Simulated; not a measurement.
# C₂H₈GeS: one molecule under many settings

How do the results and run time of C₂H₈GeS respond when the settings are drawn wide?

Program: an electronic-structure code, Gaussian basis. Level of theory: the settings change from run to run. These are calculated values, not measurements.

## (1) The geometry

The geometry comes from an earlier relaxation with PBE0-D4 in a triple-zeta def2 set; it is a stationary point, not always the lowest conformer.

SMILES `[CH3][GeH]([CH3])[SH]`, 12 atoms, charge 0, spin multiplicity 1.

Atoms are counted from 1 here; the program's logs count them from 0.

Bond lengths: C1–Ge2 1.947 Å, C1–H5 1.090 Å, C1–H6 1.091 Å, C1–H7 1.091 Å, Ge2–C3 1.950 Å, Ge2–S4 2.237 Å, Ge2–H8 1.544 Å, C3–H9 1.092 Å, C3–H10 1.091 Å, C3–H11 1.091 Å, S4–H12 1.343 Å. Angles: Ge2–C1–H5 110.5°, Ge2–C1–H6 110.0°, Ge2–C1–H7 110.0°, H5–C1–H6 108.7°, H5–C1–H7 108.8°, H6–C1–H7 108.7°, C1–Ge2–C3 112.1°, C1–Ge2–S4 104.9°, C1–Ge2–H8 111.1°, C3–Ge2–S4 109.9°, C3–Ge2–H8 110.1°, S4–Ge2–H8 108.6°, Ge2–C3–H9 110.2°, Ge2–C3–H10 110.5°, Ge2–C3–H11 109.8°, H9–C3–H10 108.6°, H9–C3–H11 109.1°, H10–C3–H11 108.7° and more.

## (2) B3LYP/x2c-TZVPPall

This run has unrestricted orbitals, a grid of angular degree 23, finite nuclei, D3(BJ) dispersion.

Input file in.yaml:

```yaml
crystal:
  periodic: [false, false, false]
  atoms:
    - {symbol: C, position_ang: [-0.728217, 1.016250, -1.291494]}
    - {symbol: Ge, position_ang: [-0.449888, -0.140892, 0.249948]}
    - {symbol: C, position_ang: [1.348557, 0.035014, 0.983959]}
    - {symbol: S, position_ang: [-0.753899, -2.216458, -0.527693]}
    - {symbol: H, position_ang: [-1.734048, 0.883701, -1.690765]}
    - {symbol: H, position_ang: [-0.600755, 2.060884, -1.002124]}
    - {symbol: H, position_ang: [-0.004745, 0.778562, -2.072672]}
    - {symbol: H, position_ang: [-1.501156, 0.132932, 1.347149]}
    - {symbol: H, position_ang: [1.510128, 1.052405, 1.346657]}
    - {symbol: H, position_ang: [1.490941, -0.657088, 1.814733]}
    - {symbol: H, position_ang: [2.085706, -0.189284, 0.212073]}
    - {symbol: H, position_ang: [-0.585625, -2.811226, 0.664329]}
basis:
  gaussian: {orbitals: x2c-TZVPPall, final_grid: {core_spheres: 8, valence_spheres: 7, degree: 23}, nuclear_model: gaussian}
magnetization: {spin_polarized: true, initial_magnetization: 0}
hamiltonian: {xc: {name: B3LYP}, dispersion: d3bj}
output: {forces: true}
```

Run with:

```bash
$ dft run in.yaml --threads 4 --pin off --events-out ev --progress --plain --max-ram 10444MiB
```

Output:

```text
Functional definition: B3LYP
  name "B3LYP"
  cite "Stephens, Devlin, Chabalowski & Frisch, J. Phys. Chem. 98, 11623 (1994) doi:10.1021/j100096a001"
  cite "Becke, Phys. Rev. A 38, 3098 (1988) doi:10.1103/PhysRevA.38.3098"
  cite "Lee, Yang & Parr, Phys. Rev. B 37, 785 (1988) doi:10.1103/PhysRevB.37.785"
  cite "Vosko, Wilk & Nusair, Can. J. Phys. 58, 1200 (1980) doi:10.1139/p80-159"
  parameter a0 = 0.2
  parameter ax = 0.72
  parameter ac = 0.81
  exchange = (1 - a0 - ax)*slater_x + ax*b88_x + a0*exact_x
  correlation = (1 - ac)*vwn_rpa_c + ac*lyp_c
1553 factors; their error is unknown
mean field evaluation 1: about -70173.7822 eV, gradient 5.4e1 eV
mean field evaluation 2: about -70165.7010 eV, gradient 6.4e1 eV
mean field evaluation 4: about -70185.9931 eV, gradient 2.4e0 eV
mean field evaluation 8: about -70186.0115 eV, gradient 3.5e-2 eV
mean field evaluation 16: about -70186.1293 eV, gradient 1.5e-4 eV
mean field -70186.12934728 eV, -2579.2926796455 hartree, gradient 3.0e-5 eV, S^2 0.000000; 0 other end points of the search recorded, 0 dependent functions left out
the calculation of the forces begins
reference -70186.12958845 eV, -2579.2926885082 hartree; 34, 34 occupied and 230, 230 virtual orbitals, 1553 factors
Total energy: -70186.60666397 eV, -2579.3102207100 hartree
Relativity: scalar
Atom 0 at    -0.728217     1.016250    -1.291494 Å, force    -0.043446     0.142136    -0.179284 eV/Å
Atom 1 at    -0.449888    -0.140892     0.249948 Å, force    -0.119481     0.121235     0.186063 eV/Å
Atom 2 at     1.348557     0.035014     0.983959 Å, force     0.202639     0.024770     0.087464 eV/Å
Atom 3 at    -0.753899    -2.216458    -0.527693 Å, force    -0.027167    -0.210757    -0.068911 eV/Å
Atom 4 at    -1.734048     0.883701    -1.690765 Å, force     0.065129     0.001703     0.031300 eV/Å
Atom 5 at    -0.600755     2.060884    -1.002124 Å, force    -0.000671    -0.069334    -0.008872 eV/Å
Atom 6 at    -0.004745     0.778562    -2.072672 Å, force    -0.041301     0.007062     0.057002 eV/Å
Atom 7 at    -1.501156     0.132932     1.347149 Å, force     0.054987    -0.003358    -0.054808 eV/Å
Atom 8 at     1.510128     1.052405     1.346657 Å, force    -0.016496    -0.056903    -0.027477 eV/Å
Atom 9 at     1.490941    -0.657088     1.814733 Å, force    -0.020328     0.037714    -0.055982 eV/Å
Atom 10 at     2.085706    -0.189284     0.212073 Å, force    -0.054359     0.011724     0.042926 eV/Å
Atom 11 at    -0.585625    -2.811226     0.664329 Å, force     0.000495    -0.005992    -0.009420 eV/Å
Dipole moment:     0.163380     0.296496     0.156790 e Å
```

Wall time 4.2 s (4 threads of Intel Xeon 6975P-C, shared host); peak memory 1 GiB.

Largest force 0.252 eV/Å, dipole 1.79 D, ⟨S²⟩ 0.000.

## (3) B97/6-31G*

Options: high accuracy.

in.yaml: that of step 2 with these lines changed.

```diff
@@ -16,5 +16,5 @@
 basis:
-  gaussian: {orbitals: x2c-TZVPPall, final_grid: {core_spheres: 8, valence_spheres: 7, degree: 23}, nuclear_model: gaussian}
-magnetization: {spin_polarized: true, initial_magnetization: 0}
-hamiltonian: {xc: {name: B3LYP}, dispersion: d3bj}
+  gaussian: {orbitals: "6-31G*"}
+hamiltonian: {xc: {name: B97}}
+accuracy: high
 output: {forces: true}
```

Same command.

Output:

```text
Functional definition: B97
  name "B97"
  cite "Becke, J. Chem. Phys. 107, 8554 (1997) doi:10.1063/1.475007"
  parameter cx = 0.1943
  parameter cx0 = 0.8094
  parameter cx1 = 0.5073
  parameter cx2 = 0.7481
  parameter css0 = 0.1737
  parameter css1 = 2.3487
  parameter css2 = -2.4868
  parameter cos0 = 0.9454
  parameter cos1 = 0.7471
  parameter cos2 = -4.5961
  exchange = spin_sum(e_x_unif_s*poly(b97_u_x, cx0, cx1, cx2)) + cx*exact_x
  correlation = spin_sum(e_c_pw_same_spin*poly(b97_u_same, css0, css1, css2))
      + integral(e_c_pw_opposite_spin*poly(b97_u_opposite, cos0, cos1, cos2))
2221 factors; integrals over basis functions are off by at most 4.7e-9 eV
mean field evaluation 1: about -69538.9414 eV, gradient 5.6e1 eV
mean field evaluation 2: about -69535.7200 eV, gradient 6.5e1 eV
mean field evaluation 4: about -69546.1233 eV, gradient 1.5e0 eV
mean field evaluation 8: about -69546.2891 eV, gradient 1.5e-1 eV
mean field evaluation 16: about -69546.2891 eV, gradient 2.5e-5 eV
mean field -69546.28913294 eV, -2555.7789854675 hartree, gradient 9.8e-8 eV, S^2 0.000000; 0 other end points of the search recorded, 0 dependent functions left out
the calculation of the forces begins
reference -69546.28913511 eV, -2555.7789855475 hartree; 34, 34 occupied and 66, 66 virtual orbitals, 2221 factors
Total energy: -69546.28913511 eV, -2555.7789855475 hartree
Atom 0 at    -0.728217     1.016250    -1.291494 Å, force    -0.027289     0.054808    -0.057180 eV/Å
Atom 1 at    -0.449888    -0.140892     0.249948 Å, force    -0.045135     0.180221     0.078146 eV/Å
Atom 2 at     1.348557     0.035014     0.983959 Å, force     0.066471    -0.007407     0.045174 eV/Å
Atom 3 at    -0.753899    -2.216458    -0.527693 Å, force    -0.097027    -0.256649    -0.304724 eV/Å
Atom 4 at    -1.734048     0.883701    -1.690765 Å, force    -0.158076    -0.010988    -0.070678 eV/Å
Atom 5 at    -0.600755     2.060884    -1.002124 Å, force     0.019036     0.173219     0.033747 eV/Å
Atom 6 at    -0.004745     0.778562    -2.072672 Å, force     0.110018    -0.024971    -0.129140 eV/Å
Atom 7 at    -1.501156     0.132932     1.347149 Å, force    -0.101778     0.014654     0.105302 eV/Å
Atom 8 at     1.510128     1.052405     1.346657 Å, force     0.033768     0.163044     0.060764 eV/Å
Atom 9 at     1.490941    -0.657088     1.814733 Å, force     0.046580    -0.103877     0.144484 eV/Å
Atom 10 at     2.085706    -0.189284     0.212073 Å, force     0.128915    -0.027812    -0.111097 eV/Å
Atom 11 at    -0.585625    -2.811226     0.664329 Å, force     0.024517    -0.154243     0.205203 eV/Å
Dipole moment:     0.190718     0.344241     0.222355 e Å
```

It took 7.5 s on 4 threads of Intel Xeon 6975P-C, shared host; peak memory 0.7 GiB.

Largest force 0.410 eV/Å, dipole 2.17 D.

## (4) r2SCAN/def2-SVP

Set apart from the defaults: charge +1, multiplicity 2, restricted open-shell orbitals, finite nuclei, rVV10 dispersion.

in.yaml: that of step 3 with these lines changed.

```diff
@@ -16,5 +16,6 @@
 basis:
-  gaussian: {orbitals: "6-31G*"}
-hamiltonian: {xc: {name: B97}}
-accuracy: high
+  gaussian: {orbitals: def2-SVP, nuclear_model: gaussian}
+total_charge: 1
+magnetization: {spin_polarized: false, initial_magnetization: 1}
+hamiltonian: {xc: {name: r2SCAN}, dispersion: rvv10}
 output: {forces: true}
```

Same command.

Output:

```text
Functional definition: r2SCAN+rVV10
  name "r2SCAN+rVV10"
  cite "Furness, Kaplan, Ning, Perdew & Sun, J. Phys. Chem. Lett. 11, 8208 (2020) doi:10.1021/acs.jpclett.0c02405"
  cite "Furness, Kaplan, Ning, Perdew & Sun, J. Phys. Chem. Lett. 11, 9248 (2020) doi:10.1021/acs.jpclett.0c03077"
  cite "Vydrov & Van Voorhis, J. Chem. Phys. 133, 244103 (2010) doi:10.1063/1.3521275"
  cite "Sabatini, Gorni & de Gironcoli, Phys. Rev. B 87, 041108(R) (2013) doi:10.1103/PhysRevB.87.041108"
  cite "Ning et al., Phys. Rev. B 106, 075422 (2022) doi:10.1103/PhysRevB.106.075422"
  parent "r2scan"
  parameter k0 = 0.174
  parameter k1 = 0.065
  parameter a1 = 4.9479
  exchange = r2scan_x(k0 = k0, k1 = k1, a1 = a1)
  correlation = r2scan_c + rvv10(11.95, 0.0093)
1336 factors; their error is unknown
mean field evaluation 1: about -69516.1031 eV, gradient 8.1e1 eV
mean field evaluation 2: about -69476.3758 eV, gradient 1.2e2 eV
mean field evaluation 4: about -69528.9358 eV, gradient 2.8e1 eV
mean field evaluation 8: about -69532.8214 eV, gradient 2.6e0 eV
mean field evaluation 16: about -69516.1109 eV, gradient 8.1e1 eV
mean field evaluation 32: about -69532.6548 eV, gradient 1.8e0 eV
mean field evaluation 64: about -69507.2749 eV, gradient 5.5e1 eV
mean field -69532.81949618 eV, -2555.2839854469 hartree, gradient 1.6e-5 eV, S^2 0.750000; 6 other end points of the search recorded, 0 dependent functions left out
the calculation of the forces begins
reference -69532.81950736 eV, -2555.2839858576 hartree; 34, 33 occupied and 84, 85 virtual orbitals, 1336 factors
Total energy: -69532.81950736 eV, -2555.2839858576 hartree
Atom 0 at    -0.728217     1.016250    -1.291494 Å, force     0.094697    -0.606947     0.266569 eV/Å
Atom 1 at    -0.449888    -0.140892     0.249948 Å, force    -0.245780     1.945142    -0.457422 eV/Å
Atom 2 at     1.348557     0.035014     0.983959 Å, force     0.497170    -0.615807     0.244160 eV/Å
Atom 3 at    -0.753899    -2.216458    -0.527693 Å, force    -0.042826    -0.327990    -0.362908 eV/Å
Atom 4 at    -1.734048     0.883701    -1.690765 Å, force    -0.334519    -0.007920    -0.122357 eV/Å
Atom 5 at    -0.600755     2.060884    -1.002124 Å, force     0.057048     0.265109     0.205949 eV/Å
Atom 6 at    -0.004745     0.778562    -2.072672 Å, force     0.224083    -0.022027    -0.258896 eV/Å
Atom 7 at    -1.501156     0.132932     1.347149 Å, force     0.001433    -0.420973     0.149643 eV/Å
Atom 8 at     1.510128     1.052405     1.346657 Å, force    -0.349768     0.407546    -0.004928 eV/Å
Atom 9 at     1.490941    -0.657088     1.814733 Å, force    -0.004808    -0.199387     0.279450 eV/Å
Atom 10 at     2.085706    -0.189284     0.212073 Å, force     0.115452    -0.054358    -0.352853 eV/Å
Atom 11 at    -0.585625    -2.811226     0.664329 Å, force    -0.012182    -0.362389     0.413593 eV/Å
Dipole moment:     0.112711    -0.340984     0.198605 e Å
```

It took 6 s on 4 threads of Intel Xeon 6975P-C, shared host; peak memory 0.5 GiB.

Largest force 2.013 eV/Å.

## (5) CAM-B3LYP/def2-mTZVPP

Set apart from the defaults: density fitting with def2-universal-jkfit.

in.yaml: that of step 4 with these lines changed.

```diff
@@ -16,6 +16,4 @@
 basis:
-  gaussian: {orbitals: def2-SVP, nuclear_model: gaussian}
-total_charge: 1
-magnetization: {spin_polarized: false, initial_magnetization: 1}
-hamiltonian: {xc: {name: r2SCAN}, dispersion: rvv10}
+  gaussian: {orbitals: def2-mTZVPP, fitting: {mean_field: def2-universal-jkfit}}
+hamiltonian: {xc: {name: CAM-B3LYP}}
 output: {forces: true}
```

The command is unchanged.

Output:

```text
Functional definition: CAM-B3LYP
  name "CAM-B3LYP"
  cite "Yanai, Tew & Handy, Chem. Phys. Lett. 393, 51 (2004) doi:10.1016/j.cplett.2004.06.011"
  cite "Iikura, Tsuneda, Yanai & Hirao, J. Chem. Phys. 115, 3540 (2001) doi:10.1063/1.1383587"
  cite "Becke, Phys. Rev. A 38, 3098 (1988) doi:10.1103/PhysRevA.38.3098"
  cite "Lee, Yang & Parr, Phys. Rev. B 37, 785 (1988) doi:10.1103/PhysRevB.37.785"
  cite "Vosko, Wilk & Nusair, Can. J. Phys. 58, 1200 (1980) doi:10.1139/p80-159"
  parameter alpha = 0.19
  parameter beta = 0.46
  parameter omega = 0.33/bohr
  parameter ac = 0.81
  # Exact exchange under (alpha + beta erf(omega r))/r, Becke's under what is left of 1/r.
  exchange = (1 - alpha - beta)*b88_x + beta*b88_x_sr(omega) + alpha*exact_x + beta*exact_x_lr(omega)
  correlation = (1 - ac)*vwn5_c + ac*lyp_c
688 factors; integrals over basis functions are off by at most 3.3e-1 eV
688 factors; integrals over basis functions are off by at most 3.7e-6 eV
mean field evaluation 1: about -69556.3414 eV, gradient 5.5e1 eV
mean field evaluation 2: about -69556.9605 eV, gradient 5.2e1 eV
mean field evaluation 4: about -69562.3760 eV, gradient 1.6e0 eV
mean field evaluation 8: about -69562.3753 eV, gradient 9.6e-2 eV
mean field evaluation 16: about -69562.3753 eV, gradient 4.8e-5 eV
mean field -69562.37532234 eV, -2556.3701420244 hartree, gradient 4.8e-5 eV, S^2 0.000000; 0 other end points of the search recorded, 0 dependent functions left out
the calculation of the forces begins
reference -69562.37545271 eV, -2556.3701468156 hartree; 34, 34 occupied and 107, 107 virtual orbitals, 688 factors
Total energy: -69562.37545271 eV, -2556.3701468156 hartree
Atom 0 at    -0.728217     1.016250    -1.291494 Å, force     0.002126     0.033385    -0.026091 eV/Å
Atom 1 at    -0.449888    -0.140892     0.249948 Å, force    -0.151776     0.131653     0.175272 eV/Å
Atom 2 at     1.348557     0.035014     0.983959 Å, force     0.030780     0.004487     0.005703 eV/Å
Atom 3 at    -0.753899    -2.216458    -0.527693 Å, force    -0.011811    -0.118741    -0.022590 eV/Å
Atom 4 at    -1.734048     0.883701    -1.690765 Å, force     0.034744     0.023739    -0.009026 eV/Å
Atom 5 at    -0.600755     2.060884    -1.002124 Å, force    -0.009810    -0.024168    -0.040605 eV/Å
Atom 6 at    -0.004745     0.778562    -2.072672 Å, force    -0.035652     0.033020     0.005331 eV/Å
Atom 7 at    -1.501156     0.132932     1.347149 Å, force     0.102230    -0.031104    -0.108766 eV/Å
Atom 8 at     1.510128     1.052405     1.346657 Å, force     0.022553    -0.041017    -0.005240 eV/Å
Atom 9 at     1.490941    -0.657088     1.814733 Å, force     0.024429     0.030788    -0.023959 eV/Å
Atom 10 at     2.085706    -0.189284     0.212073 Å, force     0.000788     0.014346     0.049575 eV/Å
Atom 11 at    -0.585625    -2.811226     0.664329 Å, force    -0.008600    -0.056389     0.000396 eV/Å
Dipole moment:     0.151246     0.314613     0.200021 e Å
```

It took 1.1 s on 4 threads of Intel Xeon 6975P-C, shared host; peak memory 0.5 GiB.

Largest force 0.267 eV/Å, dipole 1.93 D.

## (6) wPBEh/ANO-RCC-VTZP

This run has charge +1, multiplicity 2, atoms shaken by 0.03 Å, finite nuclei, a point charge of -1.00 e beside it, high accuracy, the search for lower states set to off.

Input file in.yaml:

```yaml
crystal:
  periodic: [false, false, false]
  atoms:
    - {symbol: C, position_ang: [-0.752695, 0.983756, -1.286732]}
    - {symbol: Ge, position_ang: [-0.441428, -0.121610, 0.262599]}
    - {symbol: C, position_ang: [1.356512, 0.055612, 0.977154]}
    - {symbol: S, position_ang: [-0.724921, -2.122197, -0.548901]}
    - {symbol: H, position_ang: [-1.734447, 0.877135, -1.709906]}
    - {symbol: H, position_ang: [-0.657616, 2.038436, -1.006995]}
    - {symbol: H, position_ang: [0.013075, 0.792730, -2.119137]}
    - {symbol: H, position_ang: [-1.493593, 0.148432, 1.373009]}
    - {symbol: H, position_ang: [1.522032, 1.006209, 1.336146]}
    - {symbol: H, position_ang: [1.461021, -0.661594, 1.803500]}
    - {symbol: H, position_ang: [2.098891, -0.183634, 0.187863]}
    - {symbol: H, position_ang: [-0.579262, -2.859233, 0.646455]}
basis:
  gaussian: {orbitals: ANO-RCC-VTZP, nuclear_model: gaussian, point_charges: [{charge: -1.00, position_ang: [5.782, 0.207, 0.211]}]}
total_charge: 1
magnetization: {spin_polarized: true, initial_magnetization: 1}
hamiltonian: {xc: {name: wPBEh}}
accuracy: high
scf: {lower_state_search: off}
output: {forces: true}
```

The command is unchanged.

Output:

```text
Functional definition: wPBEh
  name "wPBEh"
  cite "Heyd, Scuseria & Ernzerhof, J. Chem. Phys. 118, 8207 (2003) doi:10.1063/1.1564060"
  cite "Krukau, Vydrov, Izmaylov & Scuseria, J. Chem. Phys. 125, 224106 (2006) doi:10.1063/1.2404663"
  cite "Heyd & Scuseria, J. Chem. Phys. 120, 7274 (2004) doi:10.1063/1.1668634"
  cite "Ernzerhof & Perdew, J. Chem. Phys. 109, 3313 (1998) doi:10.1063/1.476928"
  cite "Perdew, Burke & Ernzerhof, Phys. Rev. Lett. 77, 3865 (1996) doi:10.1103/PhysRevLett.77.3865"
  parent pbe
  parameter a = 0.25
  parameter omega = 0.11/bohr
  exchange = wpbe_x - a*pbe_x_sr(omega) + a*exact_x_sr(omega)
  correlation = pbe_c
these checks for a lower state are left out or cut short: stability, starts, cluster_reference, orbital_swaps, neighbouring_geometries, increment
4806 factors; integrals over basis functions are off by at most 4.2e-9 eV
175 factors; integrals over basis functions are off by at most 1.2e-9 eV
mean field evaluation 1: about -70147.4149 eV, gradient 6.2e1 eV
mean field evaluation 2: about -70109.8783 eV, gradient 9.0e1 eV
mean field evaluation 4: about -70164.1478 eV, gradient 1.2e1 eV
mean field evaluation 8: about -70164.9034 eV, gradient 6.7e-1 eV
mean field evaluation 16: about -70164.9063 eV, gradient 5.3e-3 eV
mean field evaluation 32: about -70164.9063 eV, gradient 6.0e-8 eV
mean field -70164.90634245 eV, -2578.5127486033 hartree, gradient 2.7e-8 eV, S^2 0.757656; 0 other end points of the search recorded, 0 dependent functions left out
the calculation of the forces begins
reference -70164.90634939 eV, -2578.5127488584 hartree; 34, 33 occupied and 215, 216 virtual orbitals, 4806 factors
Total energy: -70164.90634939 eV, -2578.5127488584 hartree
Relativity: scalar
Atom 0 at    -0.752695     0.983756    -1.286732 Å, force     1.365958     0.241451    -1.305307 eV/Å
Atom 1 at    -0.441428    -0.121610     0.262599 Å, force    -0.284506     2.159583     0.094279 eV/Å
Atom 2 at     1.356512     0.055612     0.977154 Å, force     1.025769    -3.127075    -0.570821 eV/Å
Atom 3 at    -0.724921    -2.122197    -0.548901 Å, force     0.094648    -1.906440     0.870125 eV/Å
Atom 4 at    -1.734447     0.877135    -1.709906 Å, force    -0.517409    -0.257849    -0.117127 eV/Å
Atom 5 at    -0.657616     2.038436    -1.006995 Å, force     0.136438    -0.181882     0.122866 eV/Å
Atom 6 at     0.013075     0.792730    -2.119137 Å, force    -0.997928     0.177999     1.283272 eV/Å
Atom 7 at    -1.493593     0.148432     1.373009 Å, force     0.165698    -0.426096    -0.095098 eV/Å
Atom 8 at     1.522032     1.006209     1.336146 Å, force    -0.004279     2.379939     0.663544 eV/Å
Atom 9 at     1.461021    -0.661594     1.803500 Å, force     0.028453     0.180409    -0.259321 eV/Å
Atom 10 at     2.098891    -0.183634     0.187863 Å, force    -0.385469     0.149194     0.387454 eV/Å
Atom 11 at    -0.579262    -2.859233     0.646455 Å, force    -0.172391     0.660630    -1.088028 eV/Å
Dipole moment:     0.391713    -0.320696     0.180175 e Å
Checks for a lower state left out: stability, starts, cluster_reference, orbital_swaps, neighbouring_geometries, increment
```

It took 3 min on 4 threads of Intel Xeon 6975P-C, shared host; peak memory 2.6 GiB.

Largest force 3.340 eV/Å, ⟨S²⟩ 0.758.

## (7) PBE-QIDH/def2-TZVPP

This run has coordinates scaled by 1.05.

Input file in.yaml:

```yaml
crystal:
  periodic: [false, false, false]
  atoms:
    - {symbol: C, position_ang: [-0.764628, 1.067063, -1.356069]}
    - {symbol: Ge, position_ang: [-0.472382, -0.147937, 0.262446]}
    - {symbol: C, position_ang: [1.415985, 0.036764, 1.033157]}
    - {symbol: S, position_ang: [-0.791594, -2.327281, -0.554077]}
    - {symbol: H, position_ang: [-1.820751, 0.927886, -1.775303]}
    - {symbol: H, position_ang: [-0.630793, 2.163928, -1.052230]}
    - {symbol: H, position_ang: [-0.004982, 0.817490, -2.176305]}
    - {symbol: H, position_ang: [-1.576214, 0.139578, 1.414507]}
    - {symbol: H, position_ang: [1.585634, 1.105026, 1.413990]}
    - {symbol: H, position_ang: [1.565488, -0.689942, 1.905470]}
    - {symbol: H, position_ang: [2.189991, -0.198748, 0.222676]}
    - {symbol: H, position_ang: [-0.614906, -2.951788, 0.697546]}
basis:
  gaussian: {orbitals: def2-TZVPP}
hamiltonian: {xc: {name: PBE-QIDH}}
```

The command is unchanged.

Output:

```text
Functional definition: PBE-QIDH
  name "PBE-QIDH"
  cite "Brémond, Sancho-García, Pérez-Jiménez & Adamo, J. Chem. Phys. 141, 031101 (2014) doi:10.1063/1.4890314"
  cite "Perdew, Burke & Ernzerhof, Phys. Rev. Lett. 77, 3865 (1996) doi:10.1103/PhysRevLett.77.3865"
  parameter a = 3^(-1/3)
  parameter c = 1/3
  exchange = (1 - a)*pbe_x + a*exact_x
  correlation = (1 - c)*pbe_c + c*(mp2_os + mp2_ss)
1541 factors; integrals over basis functions are off by at most 1.1e-3 eV
mean field evaluation 1: about -69522.6633 eV, gradient 4.0e1 eV
mean field evaluation 2: about -69522.7593 eV, gradient 4.0e1 eV
mean field evaluation 4: about -69526.5717 eV, gradient 3.3e0 eV
mean field evaluation 8: about -69526.5961 eV, gradient 8.0e-2 eV
mean field evaluation 16: about -69526.5961 eV, gradient 5.9e-5 eV
mean field -69526.59610827 eV, -2555.0552801595 hartree, gradient 5.9e-6 eV, S^2 0.000000; 0 other end points of the search recorded, 0 dependent functions left out
16 core orbitals not correlated: weight in the atoms' cores, before any rotation towards them, 1.000 or more for the frozen orbitals, at most 0.000 for the correlated occupied ones
reference -69526.59612195 eV, -2555.0552806621 hartree; 18, 18 occupied and 230, 230 virtual orbitals, 1541 factors
second order -24.67908707 eV of doubles, -0.00000000 eV of singles
Total energy: -69534.82248430 eV, -2555.3575939026 hartree
```

Run time: 3.6 s. Hardware: 4 threads of Intel Xeon 6975P-C, shared host; peak memory 0.72 GiB.

(Continued in part 2 of 2.)
